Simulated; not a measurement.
# TaTiF4: one candidate of a structure search, part 2 of 2

The task: take a trial cell of TaTiF4 to zero force and stress.

DFT PBE, scalar-relativistic, plane waves, PAW.

### Step 4. Coarse relaxation, continued

The end of the coarse run is made exact in the group found at a tolerance of 0.06 Å and reduced to its primitive cell.

input.yaml reads:

```yaml
crystal:
  lattice:
    - [0.0, 3.205259873, 3.205259873]
    - [3.205259873, 0.0, 3.205259873]
    - [3.205259873, 3.205259873, 0.0]
  atoms:
    - { symbol: Ti, position: [0.5, 0.5, 0.5], spin: 0.22 }
    - { symbol: Ta, position: [0.75, 0.75, 0.75], spin: 0.16 }
    - { symbol: F, position: [0.6254294889, 0.124856837, 0.124856837] }
    - { symbol: F, position: [0.124856837, 0.124856837, 0.124856837] }
    - { symbol: F, position: [0.124856837, 0.6254294889, 0.124856837] }
    - { symbol: F, position: [0.124856837, 0.124856837, 0.6254294889] }
basis:
  ecutwfc: 420
kpoints:
  mp_grid: { grid: [6, 6, 6] }
hamiltonian:
  xc: pbe
scf:
  occupations: { method: gaussian, width: 0.1 }
  lower_state_search: "off"
output:
  forces: true
  stress: true
  eigenvalues: true
  populations: true
magnetization:
  spin_polarized: true
relax:
  adjacent_minimum: "off"
  f_tol: 0.04
  max_steps: 70
  cell: { stress_tol: 0.4 }
```

The run is started by

```sh
> dft run input.yaml --threads 1 --pin off --max-ram 2560MiB --backend cpu --events-out ev --progress --plain --runs-dir out
```

What it wrote, cut to the lines that bear on the results:

```text
Warning: RAYON_NUM_THREADS=1 ignored (pool sized by the plan → 1); use --threads N
[...]
Pseudopotentials: kind: paw
Pseudopotential: Ti, paw, valence charge 12, recommended cutoff 420 eV (normal), Ti.paw
Pseudopotential: Ta, paw, valence charge 13, recommended cutoff 420 eV (normal), Ta.paw
Pseudopotential: F, paw, valence charge 7, recommended cutoff 420 eV (normal), F.paw
Functional definition: PBE
[...]
Crystal: 6 atoms, lattice volume = 65.860 Å³
Basis set: ecut = 420 eV, 1243 PW (Γ), exchange–correlation on 64×64×64 points (8 copies of the dense FFT grid, shifted against one another)
Bands: 33, of which v1, the nominal top of the filled ones, is band 27 counted from 1 (26 counted from 0)
Symmetry: 24 space group operations
Space group: F-43m (ITA 216), of the structure as read, at distance tolerance 4.0e-5 Å
[...]
  cell:  # Å, volume = 66.2726 Å³
    - [-4.649526980017226e-34, 3.2119439779957935, 3.2119439779957935]
    - [3.2119439779957935, -1.0254436216202375e-33, 3.2119439779957935]
    - [3.2119439779957935, 3.2119439779957935, -1.2738430082238975e-33]
  atoms:
    - { symbol: Ti, position: [0.5, 0.5, 0.5] }
    - { symbol: Ta, position: [0.7500000000000001, 0.7500000000000001, 0.7500000000000001] }
    - { symbol: F, position: [0.6253599094717348, 0.12488003017608845, 0.12488003017608851] }
    - { symbol: F, position: [0.12488003017608847, 0.12488003017608847, 0.12488003017608847] }
    - { symbol: F, position: [0.12488003017608845, 0.6253599094717348, 0.12488003017608851] }
    - { symbol: F, position: [0.12488003017608847, 0.12488003017608847, 0.6253599094717347] }
--- Löwdin populations: 6 sites ---
  site symbol       q [e]    m [muB]
     0     Ti     11.0539     0.5009
     1     Ta     11.8904     0.4133
     2      F      7.4501     0.0193
     3      F      7.4501     0.0193
     4      F      7.4501     0.0193
     5      F      7.4501     0.0193
  spilling = 0.004817 (of n_electrons = 53.000000)
```

Run time: 26 s. Hardware: 1 thread of Intel Xeon Platinum 8259CL at 2.50GHz (Skylake/Cascade Lake), shared host; peak memory 0.44 GiB.

The steps of the relaxation:

| step | energy from step 1 (eV/cell) | largest force component (eV/Å) | pressure (GPa) | volume (Å³) |
| --- | --- | --- | --- | --- |
| 1 | 0.0000 | 0.0035 | 0.70 | 65.86 |
| 2 | 0.0012 | 0.0019 | -0.17 | 66.27 |
| 3 | -0.0010 | 0.0019 | -0.11 | 66.27 |

Step 1 is the start. Step 3 repeats the geometry before it on a plane-wave basis chosen anew for that cell, so its energy need not be comparable with the rows above. The walk judges its steps with a correction for the finite basis (Pulay term) that this column leaves out, so accepted steps can climb here and lower ones be refused.

Lengths and angles in the start's conventional setting:

|  | before | after | change |
| --- | --- | --- | --- |
| a (Å) | 6.411 | 6.424 | +0.2 % |
| b (Å) | 6.411 | 6.424 | +0.2 % |
| c (Å) | 6.411 | 6.424 | +0.2 % |
| volume (Å³/atom) | 10.98 | 11.05 | +0.6 % |
| shortest distance (Å) | 2.264 | 2.269 | +0.2 % |
| space group (0.01 Å) | F-43m | F-43m | same |

Forces and stress were held to the start's 24 operations: a distortion of lower symmetry was not tested.

By site:

```
atom  moment in the atom's sphere (μB)  Löwdin electrons
 Ti1                              0.41             11.05
 Ta2                              0.28             11.89
  F3                              0.02              7.45
  F4                              0.02              7.45
  F5                              0.02              7.45
  F6                              0.02              7.45
```

The Löwdin counts miss 0.26 of the 53 electrons, which the atomic orbitals do not span, so they are no charges.

### Step 5. Relaxation on the finer mesh

The end of the coarse run is made exact in the group found at a tolerance of 0.06 Å and reduced to its primitive cell.

input.yaml reads:

```yaml
crystal:
  lattice:
    - [0.0, 3.211943978, 3.211943978]
    - [3.211943978, 0.0, 3.211943978]
    - [3.211943978, 3.211943978, 0.0]
  atoms:
    - { symbol: Ti, position: [0.5, 0.5, 0.5], spin: 0.45 }
    - { symbol: Ta, position: [0.25, 0.25, 0.25], spin: 0.31 }
    - { symbol: F, position: [0.8751199698, 0.8751199698, 0.3746400905] }
    - { symbol: F, position: [0.8751199698, 0.3746400905, 0.8751199698] }
    - { symbol: F, position: [0.3746400905, 0.8751199698, 0.8751199698] }
    - { symbol: F, position: [0.8751199698, 0.8751199698, 0.8751199698] }
basis:
  ecutwfc: 420
kpoints:
  mp_grid: { grid: [10, 10, 10] }
hamiltonian:
  xc: pbe
scf:
  occupations: { method: gaussian, width: 0.1 }
output:
  forces: true
  stress: true
  eigenvalues: true
  populations: true
  write_density: true
  write_potential: true
  elf: true
  volumetric_format: npy
magnetization:
  spin_polarized: true
relax:
  adjacent_minimum: "off"
  f_tol: 0.01
  max_steps: 80
  cell: { stress_tol: 0.05 }
```

The run is started by

```sh
> dft run input.yaml --threads 1 --pin off --max-ram 2560MiB --backend cpu --events-out ev --progress --plain --runs-dir out
```

What it wrote, cut to the lines that bear on the results:

```text
Warning: RAYON_NUM_THREADS=1 ignored (pool sized by the plan → 1); use --threads N
[...]
[... 5 set-up lines as earlier in the session ...]
[...]
Crystal: 6 atoms, lattice volume = 66.273 Å³
Basis set: ecut = 420 eV, 1291 PW (Γ), exchange–correlation on 64×64×64 points (8 copies of the dense FFT grid, shifted against one another)
Bands: 33, of which v1, the nominal top of the filled ones, is band 27 counted from 1 (26 counted from 0)
[... 2 set-up lines as earlier in the session ...]
[...]
  cell:  # Å, volume = 66.1637 Å³
    - [-2.1655331139806256e-34, 3.2101838390274846, 3.2101838390274846]
    - [3.2101838390274846, -6.751367943586655e-34, 3.2101838390274846]
    - [3.2101838390274846, 3.2101838390274846, -9.17166965921206e-34]
  atoms:
    - { symbol: Ti, position: [0.5, 0.5, 0.5] }
    - { symbol: Ta, position: [0.24999999999999997, 0.24999999999999997, 0.24999999999999997] }
    - { symbol: F, position: [0.8751427727060945, 0.8751427727060945, 0.3745716818817164] }
    - { symbol: F, position: [0.8751427727060945, 0.3745716818817164, 0.8751427727060945] }
    - { symbol: F, position: [0.3745716818817164, 0.8751427727060945, 0.8751427727060945] }
    - { symbol: F, position: [0.8751427727060945, 0.8751427727060945, 0.8751427727060945] }
--- Löwdin populations: 6 sites ---
  site symbol       q [e]    m [muB]
     0     Ti     11.0543     0.5078
     1     Ta     11.8925     0.4248
     2      F      7.4497     0.0214
     3      F      7.4497     0.0214
     4      F      7.4497     0.0214
     5      F      7.4497     0.0214
  spilling = 0.004799 (of n_electrons = 53.000000)
```

It took 74 s on 1 thread of Intel Xeon Platinum 8259CL at 2.50GHz (Skylake/Cascade Lake), shared host; peak memory 0.53 GiB.

Step by step:

```
step  energy from step 1 (eV/cell)  largest force component (eV/Å)  pressure (GPa)  volume (Å³)
   1                        0.0000                          0.0031           -0.18        66.27
   2                       -0.0006                          0.0016            0.05        66.16
   3                       -0.0004                          0.0016            0.03        66.16
```

Step 1 is the start. Step 3 repeats the geometry before it on a plane-wave basis chosen anew for that cell, so its energy need not be comparable with the rows above.

Lengths and angles in the start's conventional setting:

|  | before | after | change |
| --- | --- | --- | --- |
| a (Å) | 6.424 | 6.420 | -0.1 % |
| b (Å) | 6.424 | 6.420 | -0.1 % |
| c (Å) | 6.424 | 6.420 | -0.1 % |
| volume (Å³/atom) | 11.05 | 11.03 | -0.2 % |
| shortest distance (Å) | 2.269 | 2.267 | -0.1 % |
| space group (0.01 Å) | F-43m | F-43m | same |

The run keeps the 24 symmetry operations of the start, so it could not have lowered the symmetry.

Site by site:

```
atom  moment in the atom's sphere (μB)  Löwdin electrons
 Ti1                              0.41             11.05
 Ta2                              0.29             11.89
  F3                              0.02              7.45
  F4                              0.02              7.45
  F5                              0.02              7.45
  F6                              0.02              7.45
```

The Löwdin counts miss 0.25 of the 53 electrons, which the atomic orbitals do not span, so they are no charges.

The maps below are laid out on this run's own conventional cell (a, b, c = 6.420, 6.420, 6.420 Å).

Density in a lattice plane of the grid's cell (edges 6.42 and 6.42 Å, at 0.125 of the third edge), which holds F.

Ten even steps from '0' (0.09 e/Å³) to '9' (11.97 e/Å³):
```
000000000000000000002320
000000000000000000026962
000000000000000000026962
000000000000000000002320
000000100000000000000000
000000000000002320000000
000000000000026962000000
000000000000026962000000
000000000000002320000000
000000000000000000000000
000000002320000000000000
000000026962000000000000
000000026962000000000000
000000002320000000000000
000000000000000000100000
002320000000000000000000
026962000000000000000000
026962000000000000000000
002320000000000000000000
000000000000000000000000
```
Columns run along the first of these edges and rows up along the second, over one cell in 24 and 20 even steps from the bottom left corner. Atoms in the plane (fractional): F at (0.12, 0.12), F at (0.62, 0.62), F at (0.38, 0.38), F at (0.88, 0.88).

ELF in the same plane.

Ten even steps from ' ' (0.01) to '@' (0.81):
```
--  ..........::====------::..    ..++%%@@@@@@%%
##::      ....==**##++--....      ::##@@%%**%%@@
##::    ..----==++##**--..        ::##@@%%**%%@@
++..  ..--++++++======::......::..  --%%@@@@@@%%
::....::==++++++==::....::++##%%**::  ::**%%##++
..::======++++++--..  ..++%%@@@@@@%%--  ........
..--**##++==----..    ::##@@%%**%%@@##::        
..--++##**==....      ::##@@%%**%%@@##::      ..
------====::..........  --%%@@@@@@%%++..    ..::
----::......::==##%%**::  ::**%%##==::......::--
--::..    ..++%%@@@@@@%%--  ..........::====----
....      ::##@@%%**%%@@##::      ....==**##++--
..        ::##@@%%**%%@@##::    ..----==++##**--
......::..  --%%@@@@@@%%++..  ..--++++++======::
::++##%%**::  ::**%%##++::....::==++++++==::....
++%%@@@@@@%%--  ..........::======++++++--..  ..
##@@%%**%%@@##::        ..--**##++==----..    ::
##@@%%**%%@@##::      ....--++##**==....      ::
--%%@@@@@@%%++..    ..::------====::..........  
  ::**%%##==::......::------::......::==##%%**::
```
Columns run along the first of these edges and rows up along the second, over one cell in 24 and 20 even steps from the bottom left corner. Atoms in the plane (fractional): F at (0.12, 0.12), F at (0.62, 0.62), F at (0.38, 0.38), F at (0.88, 0.88).

Both are smooth fields of the valence electrons: close to the nuclei they are not physical.

Spin density (up less down) in a lattice plane of the grid's cell (edges 6.42 and 6.42 Å, at 0.125 of the third edge), which holds F.

Ten even steps from '0' (0.00 e/Å³) to '9' (0.06 e/Å³):
```
000000135776333210002210
000012358997432100016731
000124579985310000013761
001244468753100000001220
012453135421000000000000
135786444210002210000000
358997542100016731000001
479985321000013761000123
368753100000001220001233
024421000000000000012442
333210002210000000135776
432100016731000012358997
310000013761000124579985
100000001220001244468753
000000000000012453135421
002210000000135786444210
016731000001358997542100
013761000123479985321000
001220001233368753100000
000000012442024421000000
```
Columns run along the first of these edges and rows up along the second, over one cell in 24 and 20 even steps from the bottom left corner. Atoms in the plane (fractional): F at (0.12, 0.12), F at (0.62, 0.62), F at (0.38, 0.38), F at (0.88, 0.88).

Outside the cores ELF peaks at 0.85 in the shell around F, 0.6 Å from F; 0.66 on the Ti–Ta line, 1.4 Å from Ti.

### Step 6. The same system, input altered

Edit input.yaml of step 5 so:

```diff
@@ -1,3 +1,3 @@
 crystal:
-  lattice:
+  Lattice:
     - [0.0, 3.211943978, 3.211943978]
@@ -20,11 +20,7 @@
   occupations: { method: gaussian, width: 0.1 }
+  max_iter: 50
 output:
   forces: true
+  eigenvalues: true
   stress: true
-  eigenvalues: true
-  populations: true
-  write_density: true
-  write_potential: true
-  elf: true
-  volumetric_format: npy
 magnetization:
```

The run is started by

```sh
> dft run input.yaml --threads 1 --pin off --max-ram 2560MiB --backend cpu --events-out ev --progress --plain --runs-dir out
```

What it wrote:

```text
Error: YAML parse error: error: line 2 column 3: unknown field `Lattice`, expected one of checkpoint, saddle_side, structure_sha256, lattice, periodic, space_group, setting, atoms, reduce_to_primitive, conventional_axes, supercell, defects, symmetry, host
 --> <input>:2:3
  |
1 | crystal:
2 |   Lattice:
  |   ^ unknown field `Lattice`, expected one of checkpoint, saddle_side, structure_sha256, lattice, periodic, space_group, setting, atoms, reduce_to_primitive, conventional_axes, supercell, defects, symmetry, host
3 |     - [0.0, 3.211943978, 3.211943978]
4 |     - [3.211943978, 0.0, 3.211943978]
  |
```

Run time: 0.03 s. Hardware: 1 thread of Intel Xeon Platinum 8259CL at 2.50GHz (Skylake/Cascade Lake), shared host; peak memory 0.026 GiB.

### Step 7. Why it ended so

Nothing was computed: the input was turned down at the start. Its message: «line 2 column 3: unknown field `Lattice`, expected one of checkpoint, saddle_side, structure_sha256, lattice, periodic, ...»

A key is misspelt, and the program accepts no key that it doesn't know.

Fix: write the keyword in its listed form.

### Step 8. Summary of results

This closing draws on all 2 parts. Changes of volume or cell count from the first structure of part 1.

| quantity | value |
| --- | --- |
| symmetry at the end (tolerance 0.05 Å) | space group F-43m (No. 216) |
| conventional cell | a = 6.420 Å, b = 6.420 Å, c = 6.420 Å, α = 90.00°, β = 90.00°, γ = 90.00° |
| volume | 11.03 Å³/atom |
| energy over the elements (uncorrected; H, N, O, F and Cl as molecules) | -0.73 eV/atom |
| gap on the mesh | none (metal) |
| total moment | 1.04 μB/cell |

In words: The space group F-43m (No. 216) is kept, and the volume per atom shrinks by 8.6 % from the first guess. A negative formation energy is needed for stability but isn't enough; other structures and compounds were not set against it here. No finished test with a distortion of lower symmetry is shown, so the end may be a saddle point. Spin-orbit coupling is left out for Ta. Other magnetic orders were not searched.
